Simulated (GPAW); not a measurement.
## Cr3As: band structure with LDA

Crystal: Cr3As.

```
CELL_PARAMETERS angstrom
0.00000 2.88728 2.88728
2.88728 0.00000 2.88728
2.88728 2.88728 0.00000
ATOMIC_POSITIONS crystal
As 0.00000 0.00000 0.00000
Cr 0.50000 0.50000 0.50000
Cr 0.75000 0.75000 0.75000
Cr 0.25000 0.25000 0.25000
```

The cell comes from a database or a generator and needn't be the stable form of this composition.

```
Program             : GPAW 26.7.0
Task                : band structure
Functional          : LDA
Potentials or basis : the program's PAW data sets (release 1.2.1) made for this functional
Cutoff              : 600 eV
Basis               : pw
k mesh              : 8 × 8 × 8
Occupations         : fermi-dirac, width 0.05 eV
Spin                : collinear spin, ferromagnetic start
Starting moments    : [0.0, 3.0, 3.0, 3.0] μB
Maxiter             : 150
Band path           : GXWKGLUWLK,UX
Band points         : 80
```

The pressure is -15.0 GPa. The band gap along the path is none (metal or under the smearing width), the net moment is 0.39 μB per cell and the site moments are As -0.00; Cr +0.00, +0.17 μB.

Levels at the corners of the path, in eV from the Fermi level:
Spin up:
```
point  band 10  band 11  band 12  band 13  band 14  band 15
    Γ     0.26     0.73     0.73     0.73     0.92     0.92
    X    -0.95    -0.32    -0.32    -0.07     0.65     0.84
    W    -1.13    -0.94    -0.01     0.14     0.23     0.69
    K    -0.88    -0.79    -0.18    -0.05     0.05     0.93
    Γ     0.26     0.73     0.73     0.73     0.92     0.92
    L    -0.67    -0.63    -0.63     0.59     0.59     0.94
    U    -0.88    -0.79    -0.18    -0.05     0.05     0.93
    W    -1.13    -0.94    -0.01     0.14     0.23     0.69
    L    -0.67    -0.63    -0.63     0.59     0.59     0.94
    K    -0.88    -0.79    -0.18    -0.05     0.05     0.93
    U    -0.88    -0.79    -0.18    -0.05     0.05     0.93
    X    -0.95    -0.32    -0.32    -0.07     0.65     0.84
```
Spin down:
```tsv
point	band 9	band 10	band 11	band 12	band 13	band 14	band 15	band 16
Γ	-1.85	0.28	0.88	0.88	0.88	0.99	0.99	1.61
X	-1.76	-0.92	-0.18	-0.18	-0.04	0.83	0.90	1.46
W	-1.01	-1.01	-0.86	0.16	0.22	0.28	0.76	0.76
K	-1.22	-0.77	-0.67	-0.03	0.02	0.10	1.01	1.53
Γ	-1.85	0.28	0.88	0.88	0.88	0.99	0.99	1.61
L	-1.53	-0.56	-0.48	-0.48	0.64	0.64	1.03	1.03
U	-1.22	-0.77	-0.67	-0.03	0.02	0.10	1.01	1.53
W	-1.01	-1.01	-0.86	0.16	0.22	0.28	0.76	0.76
L	-1.53	-0.56	-0.48	-0.48	0.64	0.64	1.03	1.03
K	-1.22	-0.77	-0.67	-0.03	0.02	0.10	1.01	1.53
U	-1.22	-0.77	-0.67	-0.03	0.02	0.10	1.01	1.53
X	-1.76	-0.92	-0.18	-0.18	-0.04	0.83	0.90	1.46
```

Run time: 6.7 min on 1 thread of Arm Neoverse V1, with other jobs on the host, peak memory 0.44 GiB.
